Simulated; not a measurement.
**MoRh: the effect of functional**

The system is MoRh.

```
Rh Mo
1.0
     2.77667    0.00000    0.00000
    -1.38834    2.40467    0.00000
     0.00000    0.00000    4.40759
Rh Mo
1 1
Direct
  0.33333 0.66667 0.00000
  0.00000 0.00000 0.50000
```

The cell comes from a database or a generator and needn't be the stable form of this composition.

The cell isn't the ideal one: volume scaled by 0.98.

Alike in all runs:

* Program: an electronic-structure code
* Task: single point
* Potentials or basis: all-electron LAPW, scalar-relativistic
* Cutoff: 260 eV (chosen from the basis error)
* Basis error allowed: 0.001 eV/atom
* k mesh: 11 × 11 × 6
* Occupations: fermi-dirac, width 0.05 eV
* Spin: no spin polarisation

```tsv
functional	pressure (GPa)
LDA	-12.9
PBEsol	-7.7
r2SCAN	?
```

Q: What does the run with functional r2SCAN give?

A: Pressure -3.3 GPa.

Time and hardware: 3 timed runs behind this (inputs of 2 atoms) needed 84 to 95 s of wall time each, on one thread of Intel Xeon at 2.5 GHz (Skylake/Cascade Lake). The hosts were shared with other jobs. The program was a development build.
